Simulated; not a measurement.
# H₇NSi₂Zn: single points with varied inputs, part 2 of 2

Gaussian basis; the settings change from run to run. The steps go on from the part before.

### Step 6. wPBEh/cc-pVDZ

Options: charge +1, multiplicity 2, restricted open-shell orbitals, the search for lower states set to off.

File in.yaml:

```yaml
crystal:
  periodic: [false, false, false]
  atoms:
    - {symbol: Si, position_ang: [-0.471753, 1.456867, -0.510997]}
    - {symbol: N, position_ang: [-0.052677, -0.173559, -0.158629]}
    - {symbol: Si, position_ang: [0.763463, -0.672260, 1.270804]}
    - {symbol: Zn, position_ang: [-0.506733, -1.466374, -1.388891]}
    - {symbol: H, position_ang: [-1.195519, 1.485733, -1.816320]}
    - {symbol: H, position_ang: [-1.362576, 2.047945, 0.527664]}
    - {symbol: H, position_ang: [0.723877, 2.339529, -0.627085]}
    - {symbol: H, position_ang: [0.919696, -2.156347, 1.230749]}
    - {symbol: H, position_ang: [2.121155, -0.068659, 1.390976]}
    - {symbol: H, position_ang: [0.007498, -0.317650, 2.505521]}
    - {symbol: H, position_ang: [-0.881131, -2.532125, -2.403090]}
basis:
  gaussian: {orbitals: cc-pVDZ}
total_charge: 1
magnetization: {spin_polarized: false, initial_magnetization: 1}
hamiltonian: {xc: {name: wPBEh}}
scf: {lower_state_search: off}
```

Started as:

```sh
$ dft run in.yaml --threads 4 --pin off --events-out ev --progress --plain --max-ram 11315MiB
```

Log, cut to the lines that bear on the results:

```text
Functional definition: wPBEh
  name "wPBEh"
  cite "Heyd, Scuseria & Ernzerhof, J. Chem. Phys. 118, 8207 (2003) doi:10.1063/1.1564060"
  cite "Krukau, Vydrov, Izmaylov & Scuseria, J. Chem. Phys. 125, 224106 (2006) doi:10.1063/1.2404663"
  cite "Heyd & Scuseria, J. Chem. Phys. 120, 7274 (2004) doi:10.1063/1.1668634"
  cite "Ernzerhof & Perdew, J. Chem. Phys. 109, 3313 (1998) doi:10.1063/1.476928"
  cite "Perdew, Burke & Ernzerhof, Phys. Rev. Lett. 77, 3865 (1996) doi:10.1103/PhysRevLett.77.3865"
  parent pbe
[...]
1280 factors; integrals over basis functions are off by at most 1.1e-3 eV
100 factors; integrals over basis functions are off by at most 6.5e-6 eV
[...]
mean field -65757.24642732 eV, -2416.5342343415 hartree, gradient 9.0e-6 eV, S^2 0.750000; 0 other end points of the search recorded, 0 dependent functions left out
reference -65757.24647524 eV, -2416.5342361027 hartree; 36, 35 occupied and 92, 93 virtual orbitals, 1280 factors
Total energy: -65757.24647524 eV, -2416.5342361027 hartree
Checks for a lower state left out: stability, starts, cluster_reference, orbital_swaps, neighbouring_geometries, increment
```

Wall time 3.5 s (4 threads of Arm Neoverse V2, shared host); peak memory 0.3 GiB.

### Step 7. PBE-QIDH/6-31G

Options: high accuracy.

in.yaml, as its differences from that of step 6:

```diff
@@ -15,6 +15,4 @@
 basis:
-  gaussian: {orbitals: cc-pVDZ}
-total_charge: 1
-magnetization: {spin_polarized: false, initial_magnetization: 1}
-hamiltonian: {xc: {name: wPBEh}}
-scf: {lower_state_search: off}
+  gaussian: {orbitals: 6-31G}
+hamiltonian: {xc: {name: PBE-QIDH}}
+accuracy: high
```

Same command.

Log, cut to the lines that bear on the results:

```text
Functional definition: PBE-QIDH
  name "PBE-QIDH"
  cite "Brémond, Sancho-García, Pérez-Jiménez & Adamo, J. Chem. Phys. 141, 031101 (2014) doi:10.1063/1.4890314"
  cite "Perdew, Burke & Ernzerhof, Phys. Rev. Lett. 77, 3865 (1996) doi:10.1103/PhysRevLett.77.3865"
[...]
1871 factors; integrals over basis functions are off by at most 5.6e-9 eV
[...]
mean field -65730.45635709 eV, -2415.5497174194 hartree, gradient 2.2e-8 eV, S^2 0.000000; 0 other end points of the search recorded, 0 dependent functions left out
16 core orbitals not correlated, not the lowest: weight in the atoms' cores, before any rotation towards them, 1.000 or more for the frozen orbitals, at most 0.000 for the correlated occupied ones
reference -65730.45635852 eV, -2415.5497174722 hartree; 20, 20 occupied and 42, 42 virtual orbitals, 1871 factors
second order -15.44007539 eV of doubles, -0.00000000 eV of singles
Total energy: -65735.60305032 eV, -2415.7388549072 hartree
```

It took 4.2 s on 4 threads of Arm Neoverse V2, shared host; peak memory 0.33 GiB.

### Step 8. BLYP/def2-TZVPP

This run has atoms shaken by 0.15 Å, D4 dispersion.

File in.yaml:

```yaml
crystal:
  periodic: [false, false, false]
  atoms:
    - {symbol: Si, position_ang: [-0.521177, 1.475650, -0.616350]}
    - {symbol: N, position_ang: [-0.144765, -0.196319, 0.246140]}
    - {symbol: Si, position_ang: [0.898307, -0.485123, 1.033835]}
    - {symbol: Zn, position_ang: [-0.326109, -1.392425, -1.439568]}
    - {symbol: H, position_ang: [-1.052813, 1.541132, -1.806709]}
    - {symbol: H, position_ang: [-1.231177, 1.942848, 0.523249]}
    - {symbol: H, position_ang: [0.613394, 2.247399, -0.615782]}
    - {symbol: H, position_ang: [0.889747, -1.985268, 1.216078]}
    - {symbol: H, position_ang: [2.184830, -0.189062, 1.327003]}
    - {symbol: H, position_ang: [-0.056500, -0.302316, 2.463932]}
    - {symbol: H, position_ang: [-0.956341, -2.159665, -2.591892]}
basis:
  gaussian: {orbitals: def2-TZVPP}
hamiltonian: {xc: {name: BLYP}, dispersion: d4}
output: {forces: true}
```

Launched as before.

Log, cut to the lines that bear on the results:

```text
Functional definition: BLYP
  name "BLYP"
  cite "Becke, Phys. Rev. A 38, 3098 (1988) doi:10.1103/PhysRevA.38.3098"
  cite "Lee, Yang & Parr, Phys. Rev. B 37, 785 (1988) doi:10.1103/PhysRevB.37.785"
[...]
1643 factors; their error is unknown
[...]
mean field -65775.58970348 eV, -2417.2083373070 hartree, gradient 2.3e-5 eV, S^2 0.000000; 0 other end points of the search recorded, 0 dependent functions left out
[...]
reference -65775.59012767 eV, -2417.2083528957 hartree; 36, 36 occupied and 241, 241 virtual orbitals, 1643 factors
Total energy: -65776.23345486 eV, -2417.2319947336 hartree
Atom 0 at    -0.521177     1.475650    -0.616350 Å, force     1.054630    -2.977098     5.917735 eV/Å
Atom 1 at    -0.144765    -0.196319     0.246140 Å, force   -20.580626     7.868244   -22.169495 eV/Å
Atom 2 at     0.898307    -0.485123     1.033835 Å, force    15.394575    -8.786664    19.715987 eV/Å
Atom 3 at    -0.326109    -1.392425    -1.439568 Å, force    -0.334545     0.726110     1.282300 eV/Å
Atom 4 at    -1.052813     1.541132    -1.806709 Å, force    -2.186388    -0.269010    -4.191363 eV/Å
Atom 5 at    -1.231177     1.942848     0.523249 Å, force    -1.273200     0.955402     0.529413 eV/Å
Atom 6 at     0.613394     2.247399    -0.615782 Å, force     2.333285     1.282716    -0.297969 eV/Å
Atom 7 at     0.889747    -1.985268     1.216078 Å, force     0.674087    -0.395063    -0.246900 eV/Å
Atom 8 at     2.184830    -0.189062     1.327003 Å, force     3.148791     1.464490     0.006703 eV/Å
Atom 9 at    -0.056500    -0.302316     2.463932 Å, force     1.571524     0.288380    -0.475335 eV/Å
Atom 10 at    -0.956341    -2.159665    -2.591892 Å, force     0.197868    -0.157507    -0.071076 eV/Å
Dipole moment:    -0.041491     0.178317    -0.970673 e Å
```

It took 3.5 s on 4 threads of Arm Neoverse V2, shared host; peak memory 0.43 GiB.

Largest force 31.256 eV/Å, dipole 4.74 D.

### Step 9. PBE0-DH/ANO-RCC-VTZP

This run has density fitting with def2-universal-jkfit.

File in.yaml:

```yaml
crystal:
  periodic: [false, false, false]
  atoms:
    - {symbol: Si, position_ang: [-0.471753, 1.456867, -0.510997]}
    - {symbol: N, position_ang: [-0.052677, -0.173559, -0.158629]}
    - {symbol: Si, position_ang: [0.763463, -0.672260, 1.270804]}
    - {symbol: Zn, position_ang: [-0.506733, -1.466374, -1.388891]}
    - {symbol: H, position_ang: [-1.195519, 1.485733, -1.816320]}
    - {symbol: H, position_ang: [-1.362576, 2.047945, 0.527664]}
    - {symbol: H, position_ang: [0.723877, 2.339529, -0.627085]}
    - {symbol: H, position_ang: [0.919696, -2.156347, 1.230749]}
    - {symbol: H, position_ang: [2.121155, -0.068659, 1.390976]}
    - {symbol: H, position_ang: [0.007498, -0.317650, 2.505521]}
    - {symbol: H, position_ang: [-0.881131, -2.532125, -2.403090]}
basis:
  gaussian: {orbitals: ANO-RCC-VTZP, fitting: {mean_field: def2-universal-jkfit}}
hamiltonian: {xc: {name: PBE0-DH}}
```

Launched as before.

Log, cut to the lines that bear on the results:

```text
Functional definition: PBE0-DH
  name "PBE0-DH"
  cite "Brémond & Adamo, J. Chem. Phys. 135, 024106 (2011) doi:10.1063/1.3604569"
  cite "Perdew, Burke & Ernzerhof, Phys. Rev. Lett. 77, 3865 (1996) doi:10.1103/PhysRevLett.77.3865"
[...]
723 factors; integrals over basis functions are off by at most 5.8e-1 eV
[...]
mean field -66242.13815236 eV, -2434.3536765653 hartree, gradient 2.5e-6 eV, S^2 0.000000; 0 other end points of the search recorded, 0 dependent functions left out
16 core orbitals not correlated, not the lowest: weight in the atoms' cores, before any rotation towards them, 1.000 or more for the frozen orbitals, at most 0.000 for the correlated occupied ones
reference -66242.13818202 eV, -2434.3536776553 hartree; 20, 20 occupied and 219, 219 virtual orbitals, 723 factors
second order -43.89676247 eV of doubles, -0.00000000 eV of singles
Total energy: -66247.62527733 eV, -2434.5553246886 hartree
Relativity: scalar
```

Run time: 8 s. Hardware: 4 threads of Arm Neoverse V2, shared host; peak memory 0.54 GiB.

### Step 10. wB97X-V/cc-pVDZ

in.yaml, as its differences from that of step 9:

```diff
@@ -15,3 +15,4 @@
 basis:
-  gaussian: {orbitals: ANO-RCC-VTZP, fitting: {mean_field: def2-universal-jkfit}}
-hamiltonian: {xc: {name: PBE0-DH}}
+  gaussian: {orbitals: cc-pVDZ}
+hamiltonian: {xc: {name: wB97X-V}}
+output: {forces: true}
```

Same command.

Log, cut to the lines that bear on the results:

```text
Functional definition: wB97X-V
  name "wB97X-V"
  cite "Mardirossian & Head-Gordon, Phys. Chem. Chem. Phys. 16, 9904 (2014) doi:10.1039/C3CP54374A"
  cite "Becke, J. Chem. Phys. 107, 8554 (1997) doi:10.1063/1.475007"
  cite "Vydrov & Van Voorhis, J. Chem. Phys. 133, 244103 (2010) doi:10.1063/1.3521275"
[...]
      + integral(e_c_pw_opposite_spin*poly(b97_u_opposite, cos0, cos1)) + vv10(b, c)
1280 factors; integrals over basis functions are off by at most 1.1e-3 eV
372 factors; integrals over basis functions are off by at most 1.8e-5 eV
[...]
mean field -65773.26186869 eV, -2417.1227909563 hartree, gradient 2.4e-5 eV, S^2 0.000000; 0 other end points of the search recorded, 0 dependent functions left out
[...]
reference -65773.26186611 eV, -2417.1227908615 hartree; 36, 36 occupied and 92, 92 virtual orbitals, 1280 factors
Total energy: -65773.26186611 eV, -2417.1227908615 hartree
[...]
Atom 1 at    -0.052677    -0.173559    -0.158629 Å, force    -0.238050    -0.673969    -0.640530 eV/Å
Atom 2 at     0.763463    -0.672260     1.270804 Å, force     0.379305    -0.195068     0.670457 eV/Å
Atom 3 at    -0.506733    -1.466374    -1.388891 Å, force    -0.007546    -0.021377    -0.020229 eV/Å
Atom 4 at    -1.195519     1.485733    -1.816320 Å, force    -0.099862    -0.002987    -0.182827 eV/Å
Atom 5 at    -1.362576     2.047945     0.527664 Å, force    -0.132148     0.083546     0.149738 eV/Å
Atom 6 at     0.723877     2.339529    -0.627085 Å, force     0.175057     0.126672    -0.017793 eV/Å
Atom 7 at     0.919696    -2.156347     1.230749 Å, force     0.018872    -0.207158    -0.012123 eV/Å
Atom 8 at     2.121155    -0.068659     1.390976 Å, force     0.197737     0.087592     0.015185 eV/Å
Atom 9 at     0.007498    -0.317650     2.505521 Å, force    -0.112343     0.049051     0.178418 eV/Å
Atom 10 at    -0.881131    -2.532125    -2.403090 Å, force    -0.004332    -0.009752    -0.008607 eV/Å
Dipole moment:    -0.044544    -0.124647    -0.118060 e Å
```

Wall time 8.5 s (4 threads of Arm Neoverse V2, shared host); peak memory 0.48 GiB.

Largest force 0.960 eV/Å, dipole 0.85 D.

### Step 11. All runs side by side

| level | charge | multiplicity | geometry | functions | energy (eV) | time |
| --- | --- | --- | --- | --- | --- | --- |
| B2PLYP/cc-pVTZ | 0 | 1 | shaken | 264 | -65766.097 | 7.5 s |
| PBE0-DH/6-31G | 0 | 1 | scaled, point charge | 78 | -65746.160 | 3.2 s |
| B3LYP/def2-SVPD | 0 | 1 | scaled, point charge | 158 | -65767.404 | 3.1 s |
| RPA/def2-TZVPP | 1 | 2 | scaled | 277 | -65725.455 | 1.9 min |
| wPBEh/cc-pVDZ | 1 | 2 | relaxed | 128 | -65757.246 | 3.5 s |
| PBE-QIDH/6-31G | 0 | 1 | relaxed | 78 | -65735.603 | 4.2 s |
| BLYP/def2-TZVPP | 0 | 1 | shaken | 277 | -65776.233 | 3.5 s |
| PBE0-DH/ANO-RCC-VTZP | 0 | 1 | relaxed | 255 | -66247.625 | 8 s |
| wB97X-V/cc-pVDZ | 0 | 1 | relaxed | 128 | -65773.262 | 8.5 s |

### Step 12. Summary of results

What follows sums up all 2 parts.

```
                                         quantity                    value
                                             runs                        9
                                         quickest   B3LYP/def2-SVPD, 3.1 s
                                          slowest  RPA/def2-TZVPP, 1.9 min
spread of total energies, same state and geometry                 512.0 eV
```

Run time spans a factor of 36, from B3LYP/def2-SVPD to RPA/def2-TZVPP. The jobs differ in tasks and options as well as level. Total energies at one charge and spin differ by 512 eV between levels, so only differences within one level mean anything. Some of these runs are scalar-relativistic and others not, which shifts the totals of all-electron atoms past neon by several eV an atom and more; core potentials, where a basis has them, take the core out of the total altogether. At the PBE0-D4/def2-TZVP geometry and in the same state, the sound runs without point charges leave forces up to 0.96 eV/Å (wB97X-V/cc-pVDZ), against 31.3 eV/Å where the atoms were moved.
